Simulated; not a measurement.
# C₂H₈N₂OW: a spread of methods and bases, part 2 of 2

Gaussian basis; the settings change from run to run. The steps go on from the part before.

## 7. HSE06/ANO-RCC-VTZP

in.yaml reads:

```yaml
crystal:
  periodic: [false, false, false]
  atoms:
    - {symbol: C, position_ang: [-2.449980, -0.506732, -0.038472]}
    - {symbol: N, position_ang: [-1.083539, -0.181273, 0.166314]}
    - {symbol: W, position_ang: [0.443291, 0.583311, -0.231056]}
    - {symbol: C, position_ang: [1.747090, -1.048935, -0.634507]}
    - {symbol: N, position_ang: [1.096152, 1.562188, 1.324143]}
    - {symbol: O, position_ang: [0.383467, 1.517096, -1.666814]}
    - {symbol: H, position_ang: [-2.854223, -0.045054, -0.946161]}
    - {symbol: H, position_ang: [-2.569179, -1.592256, -0.123322]}
    - {symbol: H, position_ang: [-3.053134, -0.176941, 0.814358]}
    - {symbol: H, position_ang: [2.746423, -0.678227, -0.882867]}
    - {symbol: H, position_ang: [1.379032, -1.635078, -1.480145]}
    - {symbol: H, position_ang: [1.817046, -1.707471, 0.234831]}
    - {symbol: H, position_ang: [0.706299, 1.496480, 2.251979]}
    - {symbol: H, position_ang: [1.678257, 2.383692, 1.240619]}
basis:
  gaussian: {orbitals: ANO-RCC-VTZP}
hamiltonian: {xc: {name: HSE06}}
output: {forces: true}
```

Started as:

```sh
$ dft run in.yaml --threads 4 --pin off --events-out ev --progress --plain --max-ram 11315MiB
```

Standard output:

```text
Functional definition: HSE06
  name "HSE06"
  cite "Heyd, Scuseria & Ernzerhof, J. Chem. Phys. 118, 8207 (2003) doi:10.1063/1.1564060"
  cite "Krukau, Vydrov, Izmaylov & Scuseria, J. Chem. Phys. 125, 224106 (2006) doi:10.1063/1.2404663"
  cite "Heyd & Scuseria, J. Chem. Phys. 120, 7274 (2004) doi:10.1063/1.1668634"
  cite "Ernzerhof & Perdew, J. Chem. Phys. 109, 3313 (1998) doi:10.1063/1.476928"
  cite "Perdew, Burke & Ernzerhof, Phys. Rev. Lett. 77, 3865 (1996) doi:10.1103/PhysRevLett.77.3865"
  parent pbe
  parameter a = 0.25
  parameter omega = 0.11/bohr
  # The whole range is PBE's own exchange, as in plane waves. The composition of these papers is wPBEh.
  exchange = pbe_x - a*pbe_x_sr(omega) + a*exact_x_sr(omega)
  correlation = pbe_c
2863 factors; their error is unknown
169 factors; integrals over basis functions are off by at most 6.8e-7 eV
mean field evaluation 1: about -446541.6756 eV, gradient 1.3e2 eV
mean field evaluation 2: about -446366.0915 eV, gradient 3.6e2 eV
mean field evaluation 4: about -446567.9865 eV, gradient 3.0e1 eV
mean field evaluation 8: about -446569.4254 eV, gradient 5.6e-1 eV
mean field evaluation 16: about -446569.9415 eV, gradient 1.0e-2 eV
mean field -446569.94152767 eV, -16411.1426551639 hartree, gradient 2.6e-5 eV, S^2 0.000000; 0 other end points of the search recorded, 0 dependent functions left out
the calculation of the forces begins
reference -446569.94160370 eV, -16411.1426579577 hartree; 58, 58 occupied and 308, 308 virtual orbitals, 2863 factors
Total energy: -446569.94160370 eV, -16411.1426579577 hartree
Relativity: scalar
Atom 0 at    -2.449980    -0.506732    -0.038472 Å, force    -0.043936    -0.005565    -0.011334 eV/Å
Atom 1 at    -1.083539    -0.181273     0.166314 Å, force     0.448080     0.216848    -0.117171 eV/Å
Atom 2 at     0.443291     0.583311    -0.231056 Å, force    -0.271218     0.108265    -0.122861 eV/Å
Atom 3 at     1.747090    -1.048935    -0.634507 Å, force    -0.074400     0.103926     0.016983 eV/Å
Atom 4 at     1.096152     1.562188     1.324143 Å, force    -0.087609    -0.137174    -0.234807 eV/Å
Atom 5 at     0.383467     1.517096    -1.666814 Å, force     0.027912    -0.307571     0.469811 eV/Å
Atom 6 at    -2.854223    -0.045054    -0.946161 Å, force     0.012978    -0.012921     0.025576 eV/Å
Atom 7 at    -2.569179    -1.592256    -0.123322 Å, force     0.002147     0.028816     0.005297 eV/Å
Atom 8 at    -3.053134    -0.176941     0.814358 Å, force     0.015887    -0.010682    -0.021007 eV/Å
Atom 9 at     2.746423    -0.678227    -0.882867 Å, force    -0.026296    -0.006684     0.005259 eV/Å
Atom 10 at     1.379032    -1.635078    -1.480145 Å, force     0.008921     0.016431     0.021774 eV/Å
Atom 11 at     1.817046    -1.707471     0.234831 Å, force    -0.005074     0.017880    -0.020587 eV/Å
Atom 12 at     0.706299     1.496480     2.251979 Å, force     0.005250     0.003684    -0.020610 eV/Å
Atom 13 at     1.678257     2.383692     1.240619 Å, force    -0.012641    -0.015253     0.003677 eV/Å
Dipole moment:    -0.007331    -0.083511     0.608977 e Å
```

Run time: 41 s. Hardware: 4 threads of Arm Neoverse V2, shared host; peak memory 2.3 GiB.

Largest force 0.562 eV/Å, dipole 2.95 D.

## 8. r2SCAN0/def2-TZVPD

Set apart from the defaults: D3(BJ) with three-body dispersion.

in.yaml: that of step 7 with these lines changed.

```diff
@@ -18,4 +18,4 @@
 basis:
-  gaussian: {orbitals: ANO-RCC-VTZP}
-hamiltonian: {xc: {name: HSE06}}
+  gaussian: {orbitals: def2-TZVPD}
+hamiltonian: {xc: {name: r2SCAN0}, dispersion: d3bjatm}
 output: {forces: true}
```

The command is unchanged.

Standard output:

```text
Functional definition: r2SCAN0
  name "r2SCAN0"
  cite "Bursch, Neugebauer, Ehlert & Grimme, J. Chem. Phys. 156, 134105 (2022) doi:10.1063/5.0086040"
  cite "Furness, Kaplan, Ning, Perdew & Sun, J. Phys. Chem. Lett. 11, 8208 (2020) doi:10.1021/acs.jpclett.0c02405"
  cite "Furness, Kaplan, Ning, Perdew & Sun, J. Phys. Chem. Lett. 11, 9248 (2020) doi:10.1021/acs.jpclett.0c03077"
  parent r2scan
  parameter a = 0.25
  parameter k0 = 0.174
  parameter k1 = 0.065
  parameter a1 = 4.9479
  exchange = (1 - a)*r2scan_x(k0 = k0, k1 = k1, a1 = a1) + a*exact_x
  correlation = r2scan_c
1714 factors; their error is unknown
mean field evaluation 1: about -9035.4067 eV, gradient 1.1e2 eV
mean field evaluation 2: about -8926.5330 eV, gradient 2.6e2 eV
mean field evaluation 4: about -9057.0360 eV, gradient 2.1e1 eV
mean field evaluation 8: about -9057.8318 eV, gradient 2.8e-1 eV
mean field evaluation 16: about -9057.8451 eV, gradient 4.7e-3 eV
mean field -9057.84511072 eV, -332.8696681912 hartree, gradient 1.1e-5 eV, S^2 0.000000; 0 other end points of the search recorded, 0 dependent functions left out
the calculation of the forces begins
reference -9057.84512861 eV, -332.8696688485 hartree; 28, 28 occupied and 275, 275 virtual orbitals, 1714 factors
Total energy: -9057.95745150 eV, -332.8737966385 hartree
Atom 0 at    -2.449980    -0.506732    -0.038472 Å, force    -0.127340    -0.032544    -0.012618 eV/Å
Atom 1 at    -1.083539    -0.181273     0.166314 Å, force     0.131402     0.075925    -0.052160 eV/Å
Atom 2 at     0.443291     0.583311    -0.231056 Å, force    -0.137052     0.021767    -0.121247 eV/Å
Atom 3 at     1.747090    -1.048935    -0.634507 Å, force     0.050291    -0.059880    -0.010538 eV/Å
Atom 4 at     1.096152     1.562188     1.324143 Å, force     0.004871     0.064732     0.058960 eV/Å
Atom 5 at     0.383467     1.517096    -1.666814 Å, force     0.014279    -0.133493     0.218509 eV/Å
Atom 6 at    -2.854223    -0.045054    -0.946161 Å, force     0.069451    -0.064025     0.130658 eV/Å
Atom 7 at    -2.569179    -1.592256    -0.123322 Å, force     0.024567     0.160114     0.013428 eV/Å
Atom 8 at    -3.053134    -0.176941     0.814358 Å, force     0.094701    -0.045964    -0.122683 eV/Å
Atom 9 at     2.746423    -0.678227    -0.882867 Å, force    -0.133335    -0.045760     0.033862 eV/Å
Atom 10 at     1.379032    -1.635078    -1.480145 Å, force     0.047231     0.083299     0.115653 eV/Å
Atom 11 at     1.817046    -1.707471     0.234831 Å, force    -0.008720     0.088357    -0.117307 eV/Å
Atom 12 at     0.706299     1.496480     2.251979 Å, force     0.073609     0.026895    -0.160174 eV/Å
Atom 13 at     1.678257     2.383692     1.240619 Å, force    -0.103955    -0.139422     0.025658 eV/Å
Dipole moment:     0.010319    -0.081000     0.603399 e Å
```

It took 12 s on 4 threads of Arm Neoverse V2, shared host; peak memory 1.2 GiB.

Largest force 0.256 eV/Å, dipole 2.92 D.

## 9. B2GP-PLYP/def2-mTZVPP

This run has atoms shaken by 0.08 Å, finite nuclei.

in.yaml reads:

```yaml
crystal:
  periodic: [false, false, false]
  atoms:
    - {symbol: C, position_ang: [-2.438904, -0.615071, -0.078620]}
    - {symbol: N, position_ang: [-0.975647, -0.077864, 0.237209]}
    - {symbol: W, position_ang: [0.454995, 0.553709, -0.158996]}
    - {symbol: C, position_ang: [1.806504, -1.137733, -0.550869]}
    - {symbol: N, position_ang: [1.081848, 1.616296, 1.348460]}
    - {symbol: O, position_ang: [0.495268, 1.530765, -1.674738]}
    - {symbol: H, position_ang: [-2.861324, -0.150594, -0.844899]}
    - {symbol: H, position_ang: [-2.676973, -1.529912, -0.018491]}
    - {symbol: H, position_ang: [-3.006839, -0.218979, 0.827967]}
    - {symbol: H, position_ang: [2.731878, -0.667966, -0.814563]}
    - {symbol: H, position_ang: [1.458504, -1.613816, -1.390463]}
    - {symbol: H, position_ang: [1.825072, -1.678034, 0.122121]}
    - {symbol: H, position_ang: [0.629669, 1.490621, 2.265691]}
    - {symbol: H, position_ang: [1.554815, 2.304332, 1.350441]}
basis:
  gaussian: {orbitals: def2-mTZVPP, nuclear_model: gaussian}
hamiltonian: {xc: {name: B2GP-PLYP}}
output: {forces: true}
```

The command is unchanged.

Standard output:

```text
Functional definition: B2GP-PLYP
  name "B2GP-PLYP"
  cite "Karton, Tarnopolsky, Lamère, Schatz & Martin, J. Phys. Chem. A 112, 12868 (2008) doi:10.1021/jp801805p"
  cite "Becke, Phys. Rev. A 38, 3098 (1988) doi:10.1103/PhysRevA.38.3098"
  cite "Lee, Yang & Parr, Phys. Rev. B 37, 785 (1988) doi:10.1103/PhysRevB.37.785"
  parameter a = 0.65
  parameter c = 0.36
  exchange = (1 - a)*b88_x + a*exact_x
  correlation = (1 - c)*lyp_c + c*(mp2_os + mp2_ss)
1784 factors; integrals over basis functions are off by at most 1.1e-3 eV
mean field evaluation 1: about -9014.4372 eV, gradient 9.0e1 eV
mean field evaluation 2: about -9014.4980 eV, gradient 9.0e1 eV
mean field evaluation 4: about -9027.4490 eV, gradient 3.0e1 eV
mean field evaluation 8: about -9029.2484 eV, gradient 1.1e0 eV
mean field evaluation 16: about -9029.2599 eV, gradient 1.3e-3 eV
mean field -9029.25991143 eV, -331.8191814927 hartree, gradient 4.0e-6 eV, S^2 0.000000; 0 other end points of the search recorded, 0 dependent functions left out
5 core orbitals not correlated: weight in the atoms' cores, before any rotation towards them, 1.000 or more for the frozen orbitals, at most 0.000 for the correlated occupied ones
reference -9029.26005025 eV, -331.8191865945 hartree; 23, 23 occupied and 158, 158 virtual orbitals, 1784 factors
second order -41.01779065 eV of doubles, -0.00000000 eV of singles
the calculation of the forces begins
Total energy: -9044.02645489 eV, -332.3618419558 hartree
Atom 0 at    -2.438904    -0.615071    -0.078620 Å, force     3.319517     7.673493     6.072036 eV/Å
Atom 1 at    -0.975647    -0.077864     0.237209 Å, force   -12.272344    -6.539280     1.041978 eV/Å
Atom 2 at     0.454995     0.553709    -0.158996 Å, force    10.417718     5.567633    -4.618099 eV/Å
Atom 3 at     1.806504    -1.137733    -0.550869 Å, force    -0.948830    10.862149    -9.833856 eV/Å
Atom 4 at     1.081848     1.616296     1.348460 Å, force    -8.574444   -11.775062     1.751545 eV/Å
Atom 5 at     0.495268     1.530765    -1.674738 Å, force    -0.469872    -1.290911     1.464409 eV/Å
Atom 6 at    -2.861324    -0.150594    -0.844899 Å, force    -1.145936     1.997473    -3.733860 eV/Å
Atom 7 at    -2.676973    -1.529912    -0.018491 Å, force    -0.168161    -7.480140    -0.023524 eV/Å
Atom 8 at    -3.006839    -0.218979     0.827967 Å, force     0.587613    -0.192616    -1.065213 eV/Å
Atom 9 at     2.731878    -0.667966    -0.814563 Å, force     0.707846     0.078703     0.122347 eV/Å
Atom 10 at     1.458504    -1.613816    -1.390463 Å, force    -0.867479    -1.236264    -2.122490 eV/Å
Atom 11 at     1.825072    -1.678034     0.122121 Å, force     0.788387    -9.569897    11.973477 eV/Å
Atom 12 at     0.629669     1.490621     2.265691 Å, force     0.393598     0.151899    -0.802172 eV/Å
Atom 13 at     1.554815     2.304332     1.350441 Å, force     8.232387    11.752820    -0.226577 eV/Å
Dipole moment:    -0.359952    -0.234099     0.672534 e Å
```

Run time: 13 s. Hardware: 4 threads of Arm Neoverse V2, shared host; peak memory 0.69 GiB.

Largest force 15.348 eV/Å, dipole 3.83 D.

## 10. All runs side by side

```
                level  charge  multiplicity               geometry  functions  energy (eV)     time
     RPBE/def2-mTZVPP       0             1                 shaken        186    -9062.628    1.1 s
r2SCAN50/ANO-RCC-VTZP       1             2                relaxed        366  -446555.797  4.5 min
  LC-wPBE/def2-mTZVPP       0             1  relaxed, point charge        186    -9058.268      2 s
   B2GP-PLYP/def2-SVP      -1             2                 shaken        142    -9005.287     59 s
       PBE0/def2-TZVP       0             1                relaxed        243    -9054.918    4.5 s
   HSE06/ANO-RCC-VTZP       0             1                relaxed        366  -446569.942     41 s
   r2SCAN0/def2-TZVPD       0             1                relaxed        303    -9057.957     12 s
B2GP-PLYP/def2-mTZVPP       0             1                 shaken        186    -9044.026     13 s
```

## 11. Summary of results

What follows sums up all 2 parts.

| quantity | value |
| --- | --- |
| runs | 8 |
| quickest | RPBE/def2-mTZVPP, 1.1 s |
| slowest | r2SCAN50/ANO-RCC-VTZP, 4.5 min |
| spread of total energies, same state and geometry | 437515.0 eV |
| dipole, same state and geometry | 2.92 to 2.95 D |

Run time spans a factor of 244, from RPBE/def2-mTZVPP to r2SCAN50/ANO-RCC-VTZP. The jobs differ in tasks and options as well as level. Total energies at one charge and spin differ by 437515 eV between levels, so only differences within one level mean anything. Some of these runs are scalar-relativistic and others not, which shifts the totals of all-electron atoms past neon by several eV an atom and more; core potentials, where a basis has them, take the core out of the total altogether. At the PBE0-D4/def2-TZVP geometry and in the same state, the sound runs without point charges leave forces up to 0.56 eV/Å (HSE06/ANO-RCC-VTZP), against 15.3 eV/Å where the atoms were moved. At that geometry and state the dipole changes by 1 % between the lowest and highest value.
